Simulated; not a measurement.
# C2H6FNSn: a short trajectory

Aim: follow C2H6FNSn for 50 steps at constant energy (1000 K) and see how far bonds stretch and how energy moves between motion and potential.

Program: an electronic-structure code, Gaussian basis. Level of theory: BLYP/def2-SVP with D3(BJ) with three-body dispersion. These are calculated values, not measurements.

**1. The geometry**

The geometry comes from an earlier relaxation with PBE0-D4 in a triple-zeta def2 set; it is a stationary point, not always the lowest conformer. Sn takes the def2 core potential; no spin-orbit term is included.

SMILES `C[N](C)[Sn][F]`, 11 atoms, charge 0, spin multiplicity 1.

Atoms are counted from 1 here; the program's logs count them from 0.

Bond lengths: C1–N2 1.441 Å, C1–H6 1.090 Å, C1–H7 1.099 Å, C1–H8 1.099 Å, N2–C3 1.439 Å, N2–Sn4 2.018 Å, C3–H9 1.099 Å, C3–H10 1.095 Å, C3–H11 1.099 Å, Sn4–F5 1.957 Å. Angles: N2–C1–H6 110.2°, N2–C1–H7 111.2°, N2–C1–H8 111.2°, H6–C1–H7 108.5°, H6–C1–H8 108.5°, H7–C1–H8 107.2°, C1–N2–C3 113.5°, C1–N2–Sn4 125.3°, C3–N2–Sn4 121.2°, N2–C3–H9 111.7°, N2–C3–H10 110.9°, N2–C3–H11 111.7°, H9–C3–H10 107.6°, H9–C3–H11 107.2°, H10–C3–H11 107.6°, N2–Sn4–F5 93.6°.

**2. Dynamics**

in.yaml reads:

```yaml
crystal:
  periodic: [false, false, false]
  atoms:
    - {symbol: C, position_ang: [-0.965579, -0.045803, 0.614336]}
    - {symbol: N, position_ang: [0.177903, 0.190825, -0.229517]}
    - {symbol: C, position_ang: [1.171873, -0.847212, -0.153274]}
    - {symbol: Sn, position_ang: [0.432137, 1.794942, -1.427205]}
    - {symbol: F, position_ang: [-1.277803, 2.599710, -0.919463]}
    - {symbol: H, position_ang: [-1.682138, 0.770088, 0.515535]}
    - {symbol: H, position_ang: [-0.669948, -0.124670, 1.670243]}
    - {symbol: H, position_ang: [-1.468344, -0.986129, 0.346806]}
    - {symbol: H, position_ang: [1.562568, -0.960853, 0.867942]}
    - {symbol: H, position_ang: [2.020361, -0.625576, -0.809451]}
    - {symbol: H, position_ang: [0.764269, -1.822424, -0.455351]}
basis:
  gaussian: {orbitals: def2-SVP}
hamiltonian: {xc: {name: BLYP}, dispersion: d3bjatm}
md: {timestep: 1 fs, n_steps: 50, ensemble: nve, temperature: 1000, initial_velocities: maxwell_boltzmann, seed: 185}
```

Run with:

```bash
> dft run in.yaml --threads 4 --pin off --events-out ev --progress --plain --max-ram 10444MiB
```

The program printed:

```text
Functional definition: BLYP
  name "BLYP"
  cite "Becke, Phys. Rev. A 38, 3098 (1988) doi:10.1103/PhysRevA.38.3098"
  cite "Lee, Yang & Parr, Phys. Rev. B 37, 785 (1988) doi:10.1103/PhysRevB.37.785"
  parameter beta = 0.0042
  parameter a = 0.04918
  parameter b = 0.132
  parameter c = 0.2533
  parameter d = 0.349
  exchange = b88_x(beta = beta)
  correlation = lyp_c(a = a, b = b, c = c, d = d)
1275 factors; their error is unknown
mean field evaluation 1: about -12186.9208 eV, gradient 8.2e1 eV
mean field evaluation 2: about -12083.9203 eV, gradient 2.0e2 eV
mean field evaluation 4: about -12199.9870 eV, gradient 3.7e1 eV
mean field evaluation 8: about -12203.0397 eV, gradient 2.4e-1 eV
mean field evaluation 16: about -12202.9898 eV, gradient 2.2e-3 eV
mean field -12202.98981135 eV, -448.4516040835 hartree, gradient 2.4e-5 eV, S^2 0.000000; 0 other end points of the search recorded, 0 dependent functions left out
the calculation of the forces begins
reference -12202.99012778 eV, -448.4516157122 hartree; 28, 28 occupied and 84, 84 virtual orbitals, 1275 factors
md step     0: t =     0.00 fs  T =  1000.0 K  F+E_penalty+E_count = -12203.53049911 eV  E_kin = 1.163340 eV  conserved = -12202.36715912 eV  (30 SCF iters)
these checks for a lower state are left out or cut short: starts, cluster_reference, orbital_swaps, neighbouring_geometries, increment
1275 factors; their error is unknown
mean field -12202.89912902 eV, -448.4482715694 hartree, gradient 1.3e-5 eV, S^2 0.000000; 0 other end points of the search recorded, 0 dependent functions left out
the calculation of the forces begins
reference -12202.89944647 eV, -448.4482832354 hartree; 28, 28 occupied and 84, 84 virtual orbitals, 1275 factors
md step     1: t =     1.00 fs  T =   926.9 K  F+E_penalty+E_count = -12203.43819674 eV  E_kin = 1.078268 eV  conserved = -12202.35992897 eV  (32 SCF iters, 3 dispersion substeps)
these checks for a lower state are left out or cut short: starts, cluster_reference, orbital_swaps, neighbouring_geometries, increment
1275 factors; their error is unknown
mean field evaluation 32: about -12202.6361 eV, gradient 1.9e-3 eV
mean field -12202.63613997 eV, -448.4386068999 hartree, gradient 1.3e-5 eV, S^2 0.000000; 0 other end points of the search recorded, 0 dependent functions left out
the calculation of the forces begins
reference -12202.63645856 eV, -448.4386186080 hartree; 28, 28 occupied and 84, 84 virtual orbitals, 1275 factors
md step     2: t =     2.00 fs  T =   711.0 K  F+E_penalty+E_count = -12203.17355658 eV  E_kin = 0.827190 eV  conserved = -12202.34636698 eV  (33 SCF iters, 3 dispersion substeps)
[... from here on, the SCF cycles and remarks between the steps are left out ...]
md step     3: t =     3.00 fs  T =   507.9 K  F+E_penalty+E_count = -12202.93150393 eV  E_kin = 0.590909 eV  conserved = -12202.34059490 eV  (33 SCF iters, 3 dispersion substeps)
md step     4: t =     4.00 fs  T =   401.3 K  F+E_penalty+E_count = -12202.80750522 eV  E_kin = 0.466802 eV  conserved = -12202.34070295 eV  (33 SCF iters, 3 dispersion substeps)
md step     5: t =     5.00 fs  T =   395.2 K  F+E_penalty+E_count = -12202.80289901 eV  E_kin = 0.459747 eV  conserved = -12202.34315180 eV  (33 SCF iters, 3 dispersion substeps)
md step     6: t =     6.00 fs  T =   450.7 K  F+E_penalty+E_count = -12202.87366450 eV  E_kin = 0.524300 eV  conserved = -12202.34936485 eV  (32 SCF iters, 3 dispersion substeps)
md step     7: t =     7.00 fs  T =   488.3 K  F+E_penalty+E_count = -12202.92496510 eV  E_kin = 0.568043 eV  conserved = -12202.35692216 eV  (33 SCF iters, 3 dispersion substeps)
md step     8: t =     8.00 fs  T =   437.0 K  F+E_penalty+E_count = -12202.86295384 eV  E_kin = 0.508368 eV  conserved = -12202.35458557 eV  (33 SCF iters, 3 dispersion substeps)
md step     9: t =     9.00 fs  T =   355.4 K  F+E_penalty+E_count = -12202.75266032 eV  E_kin = 0.413423 eV  conserved = -12202.33923773 eV  (33 SCF iters, 3 dispersion substeps)
md step    10: t =    10.00 fs  T =   418.3 K  F+E_penalty+E_count = -12202.82300218 eV  E_kin = 0.486641 eV  conserved = -12202.33636111 eV  (32 SCF iters, 3 dispersion substeps)
md step    11: t =    11.00 fs  T =   643.2 K  F+E_penalty+E_count = -12203.10553976 eV  E_kin = 0.748247 eV  conserved = -12202.35729251 eV  (33 SCF iters, 3 dispersion substeps)
md step    12: t =    12.00 fs  T =   807.5 K  F+E_penalty+E_count = -12203.30658196 eV  E_kin = 0.939370 eV  conserved = -12202.36721180 eV  (33 SCF iters, 3 dispersion substeps)
md step    13: t =    13.00 fs  T =   781.4 K  F+E_penalty+E_count = -12203.26498071 eV  E_kin = 0.909088 eV  conserved = -12202.35589222 eV  (33 SCF iters, 3 dispersion substeps)
md step    14: t =    14.00 fs  T =   663.7 K  F+E_penalty+E_count = -12203.11763872 eV  E_kin = 0.772090 eV  conserved = -12202.34554853 eV  (32 SCF iters, 3 dispersion substeps)
md step    15: t =    15.00 fs  T =   578.1 K  F+E_penalty+E_count = -12203.01581452 eV  E_kin = 0.672487 eV  conserved = -12202.34332703 eV  (33 SCF iters, 3 dispersion substeps)
md step    16: t =    16.00 fs  T =   563.4 K  F+E_penalty+E_count = -12202.99953497 eV  E_kin = 0.655438 eV  conserved = -12202.34409650 eV  (33 SCF iters, 3 dispersion substeps)
md step    17: t =    17.00 fs  T =   606.4 K  F+E_penalty+E_count = -12203.05305354 eV  E_kin = 0.705477 eV  conserved = -12202.34757673 eV  (33 SCF iters, 3 dispersion substeps)
md step    18: t =    18.00 fs  T =   657.4 K  F+E_penalty+E_count = -12203.11890450 eV  E_kin = 0.764735 eV  conserved = -12202.35416936 eV  (32 SCF iters, 3 dispersion substeps)
md step    19: t =    19.00 fs  T =   642.2 K  F+E_penalty+E_count = -12203.10505819 eV  E_kin = 0.747062 eV  conserved = -12202.35799602 eV  (33 SCF iters, 3 dispersion substeps)
md step    20: t =    20.00 fs  T =   533.9 K  F+E_penalty+E_count = -12202.97398434 eV  E_kin = 0.621156 eV  conserved = -12202.35282835 eV  (33 SCF iters, 3 dispersion substeps)
md step    21: t =    21.00 fs  T =   412.1 K  F+E_penalty+E_count = -12202.82250249 eV  E_kin = 0.479357 eV  conserved = -12202.34314536 eV  (33 SCF iters, 3 dispersion substeps)
md step    22: t =    22.00 fs  T =   402.0 K  F+E_penalty+E_count = -12202.80932098 eV  E_kin = 0.467690 eV  conserved = -12202.34163051 eV  (33 SCF iters, 3 dispersion substeps)
md step    23: t =    23.00 fs  T =   501.9 K  F+E_penalty+E_count = -12202.94187504 eV  E_kin = 0.583828 eV  conserved = -12202.35804729 eV  (33 SCF iters, 3 dispersion substeps)
md step    24: t =    24.00 fs  T =   544.8 K  F+E_penalty+E_count = -12202.99395010 eV  E_kin = 0.633840 eV  conserved = -12202.36011056 eV  (32 SCF iters, 3 dispersion substeps)
md step    25: t =    25.00 fs  T =   476.7 K  F+E_penalty+E_count = -12202.90406347 eV  E_kin = 0.554544 eV  conserved = -12202.34951947 eV  (33 SCF iters, 3 dispersion substeps)
md step    26: t =    26.00 fs  T =   389.7 K  F+E_penalty+E_count = -12202.79814187 eV  E_kin = 0.453315 eV  conserved = -12202.34482669 eV  (33 SCF iters, 3 dispersion substeps)
md step    27: t =    27.00 fs  T =   347.2 K  F+E_penalty+E_count = -12202.74782946 eV  E_kin = 0.403950 eV  conserved = -12202.34387906 eV  (33 SCF iters, 3 dispersion substeps)
md step    28: t =    28.00 fs  T =   362.8 K  F+E_penalty+E_count = -12202.76651314 eV  E_kin = 0.422087 eV  conserved = -12202.34442609 eV  (33 SCF iters, 3 dispersion substeps)
md step    29: t =    29.00 fs  T =   423.9 K  F+E_penalty+E_count = -12202.84105966 eV  E_kin = 0.493155 eV  conserved = -12202.34790433 eV  (33 SCF iters, 3 dispersion substeps)
md step    30: t =    30.00 fs  T =   491.1 K  F+E_penalty+E_count = -12202.92263497 eV  E_kin = 0.571355 eV  conserved = -12202.35127988 eV  (33 SCF iters, 3 dispersion substeps)
md step    31: t =    31.00 fs  T =   535.1 K  F+E_penalty+E_count = -12202.97270152 eV  E_kin = 0.622548 eV  conserved = -12202.35015396 eV  (33 SCF iters, 3 dispersion substeps)
md step    32: t =    32.00 fs  T =   565.2 K  F+E_penalty+E_count = -12203.00975435 eV  E_kin = 0.657575 eV  conserved = -12202.35217945 eV  (32 SCF iters, 3 dispersion substeps)
md step    33: t =    33.00 fs  T =   568.9 K  F+E_penalty+E_count = -12203.01668225 eV  E_kin = 0.661804 eV  conserved = -12202.35487849 eV  (33 SCF iters, 3 dispersion substeps)
md step    34: t =    34.00 fs  T =   547.2 K  F+E_penalty+E_count = -12202.98299359 eV  E_kin = 0.636550 eV  conserved = -12202.34644333 eV  (33 SCF iters, 3 dispersion substeps)
md step    35: t =    35.00 fs  T =   565.2 K  F+E_penalty+E_count = -12203.00743025 eV  E_kin = 0.657561 eV  conserved = -12202.34986879 eV  (33 SCF iters, 3 dispersion substeps)
md step    36: t =    36.00 fs  T =   591.6 K  F+E_penalty+E_count = -12203.04425894 eV  E_kin = 0.688234 eV  conserved = -12202.35602489 eV  (33 SCF iters, 3 dispersion substeps)
md step    37: t =    37.00 fs  T =   553.4 K  F+E_penalty+E_count = -12202.99644535 eV  E_kin = 0.643795 eV  conserved = -12202.35265034 eV  (33 SCF iters, 3 dispersion substeps)
md step    38: t =    38.00 fs  T =   468.4 K  F+E_penalty+E_count = -12202.89229439 eV  E_kin = 0.544937 eV  conserved = -12202.34735758 eV  (33 SCF iters, 3 dispersion substeps)
md step    39: t =    39.00 fs  T =   395.5 K  F+E_penalty+E_count = -12202.80415350 eV  E_kin = 0.460091 eV  conserved = -12202.34406295 eV  (33 SCF iters, 3 dispersion substeps)
md step    40: t =    40.00 fs  T =   373.2 K  F+E_penalty+E_count = -12202.77893758 eV  E_kin = 0.434214 eV  conserved = -12202.34472322 eV  (33 SCF iters, 3 dispersion substeps)
md step    41: t =    41.00 fs  T =   396.5 K  F+E_penalty+E_count = -12202.80897460 eV  E_kin = 0.461252 eV  conserved = -12202.34772295 eV  (33 SCF iters, 3 dispersion substeps)
md step    42: t =    42.00 fs  T =   440.0 K  F+E_penalty+E_count = -12202.85963743 eV  E_kin = 0.511911 eV  conserved = -12202.34772620 eV  (32 SCF iters, 3 dispersion substeps)
md step    43: t =    43.00 fs  T =   505.0 K  F+E_penalty+E_count = -12202.93563532 eV  E_kin = 0.587532 eV  conserved = -12202.34810367 eV  (33 SCF iters, 3 dispersion substeps)
md step    44: t =    44.00 fs  T =   581.8 K  F+E_penalty+E_count = -12203.03102286 eV  E_kin = 0.676848 eV  conserved = -12202.35417471 eV  (33 SCF iters, 3 dispersion substeps)
md step    45: t =    45.00 fs  T =   630.4 K  F+E_penalty+E_count = -12203.08358170 eV  E_kin = 0.733331 eV  conserved = -12202.35025109 eV  (33 SCF iters, 3 dispersion substeps)
md step    46: t =    46.00 fs  T =   685.9 K  F+E_penalty+E_count = -12203.14428818 eV  E_kin = 0.797880 eV  conserved = -12202.34640806 eV  (33 SCF iters, 3 dispersion substeps)
md step    47: t =    47.00 fs  T =   772.6 K  F+E_penalty+E_count = -12203.25272301 eV  E_kin = 0.898819 eV  conserved = -12202.35390411 eV  (33 SCF iters, 3 dispersion substeps)
md step    48: t =    48.00 fs  T =   816.7 K  F+E_penalty+E_count = -12203.30591404 eV  E_kin = 0.950124 eV  conserved = -12202.35578999 eV  (32 SCF iters, 3 dispersion substeps)
md step    49: t =    49.00 fs  T =   778.8 K  F+E_penalty+E_count = -12203.25823833 eV  E_kin = 0.906054 eV  conserved = -12202.35218458 eV  (32 SCF iters, 3 dispersion substeps)
these checks for a lower state are left out or cut short: starts, cluster_reference, orbital_swaps, neighbouring_geometries, increment
1275 factors; their error is unknown
mean field -12202.62471517 eV, -448.4381870464 hartree, gradient 1.6e-5 eV, S^2 0.000000; 0 other end points of the search recorded, 0 dependent functions left out
the calculation of the forces begins
reference -12202.62503259 eV, -448.4381987115 hartree; 28, 28 occupied and 84, 84 virtual orbitals, 1275 factors
1275 factors; their error is unknown
mean field evaluation 416: about -12202.6846 eV, gradient 2.8e-1 eV
mean field -12202.62471517 eV, -448.4381870464 hartree, gradient 2.2e-5 eV, S^2 0.000000; 1 other end points of the search recorded, 0 dependent functions left out
the calculation of the forces begins
reference -12202.62503259 eV, -448.4381987114 hartree; 28, 28 occupied and 84, 84 virtual orbitals, 1275 factors
md step    50: t =    50.00 fs  T =   691.9 K  F+E_penalty+E_count = -12203.15247285 eV  E_kin = 0.804946 eV  conserved = -12202.34752716 eV  (32 SCF iters, 3 dispersion substeps)
Total energy: -12203.15279027 eV, -448.4575934484 hartree
Atom 0 at    -0.989366    -0.025016     0.512367 Å, force    -0.646658    -3.365854     0.221714 eV/Å
Atom 1 at     0.262263     0.115487    -0.201740 Å, force    -0.783196     1.208803    -0.718776 eV/Å
Atom 2 at     1.187792    -0.942437     0.011160 Å, force     1.736081    -1.345539    -0.028629 eV/Å
Atom 3 at     0.429008     1.812077    -1.462647 Å, force    -0.196076     0.037150     0.270025 eV/Å
Atom 4 at    -1.311130     2.630076    -0.773314 Å, force     0.459838    -0.284547    -0.223522 eV/Å
Atom 5 at    -1.708405     0.814835     0.393798 Å, force     0.404564    -0.149204     0.048808 eV/Å
Atom 6 at    -0.787103    -0.346168     1.578375 Å, force    -0.138403     0.857038    -0.089693 eV/Å
Atom 7 at    -1.497816    -1.086488     0.177305 Å, force     0.471059     1.991917     0.178806 eV/Å
Atom 8 at     1.489770    -0.941988     1.124402 Å, force    -0.122480    -0.347407    -0.910836 eV/Å
Atom 9 at     2.193827    -0.832506    -0.609033 Å, force    -1.676554    -0.028878     0.898103 eV/Å
Atom 10 at     0.754579    -2.013662    -0.240094 Å, force     0.491826     1.426522     0.354000 eV/Å
Dipole moment:     0.451132    -0.291136    -0.119389 e Å
```

Wall time 65 s (4 threads of Arm Neoverse V1, shared host).

**3. Frames and traces**

One row in 4; energies are counted from the first frame:

```
time (fs)  T (K)  potential (meV)  conserved (meV)  C1–H8 (Å)
      0.0   1000              0.0             0.00      1.099
      4.0    401            723.0            26.46      1.256
      8.0    437            667.5            12.57      1.102
     12.0    807            223.9            -0.05      1.083
     16.0    563            531.0            23.06      1.261
     20.0    534            556.5            14.33      1.082
     24.0    545            536.5             7.05      1.087
     28.0    363            764.0            22.73      1.276
     32.0    565            520.7            14.98      1.106
     36.0    592            486.2            11.13      1.075
     40.0    373            751.6            22.44      1.246
     44.0    582            499.5            12.98      1.072
     48.0    817            224.6            11.37      1.111
```

Positions (Å) and forces (eV/Å) at 50.0 fs:

```xyz
11

C    -0.989   -0.025    0.512   -0.647   -3.366    0.222
N     0.262    0.115   -0.202   -0.783    1.209   -0.719
C     1.188   -0.942    0.011    1.736   -1.346   -0.029
Sn    0.429    1.812   -1.463   -0.196    0.037    0.270
F    -1.311    2.630   -0.773    0.460   -0.285   -0.224
H    -1.708    0.815    0.394    0.405   -0.149    0.049
H    -0.787   -0.346    1.578   -0.138    0.857   -0.090
H    -1.498   -1.086    0.177    0.471    1.992    0.179
H     1.490   -0.942    1.124   -0.122   -0.347   -0.911
H     2.194   -0.833   -0.609   -1.677   -0.029    0.898
H     0.755   -2.014   -0.240    0.492    1.427    0.354
```

**4. Outcome**

| quantity | value |
| --- | --- |
| length | 50 steps of 1.0 fs |
| temperature, first and last frame | 1000, 692 K |
| temperature, second half | mean 537 K, from 347 to 817 K |
| swing of the potential | 783 meV |
| largest change of the conserved energy | 30.80 meV |
| range of C1–H8 | 1.000 to 1.276 Å |

What this shows: The temperature starts at 1000 K and ranges from 347 to 1000 K; in so small a system it swings widely. The conserved energy moves by 30.80 meV, 3.9 % of the potential's swing. C1–H8 swings most, by 0.28 Å; no bond breaks. A run of 50 fs gives no averages.
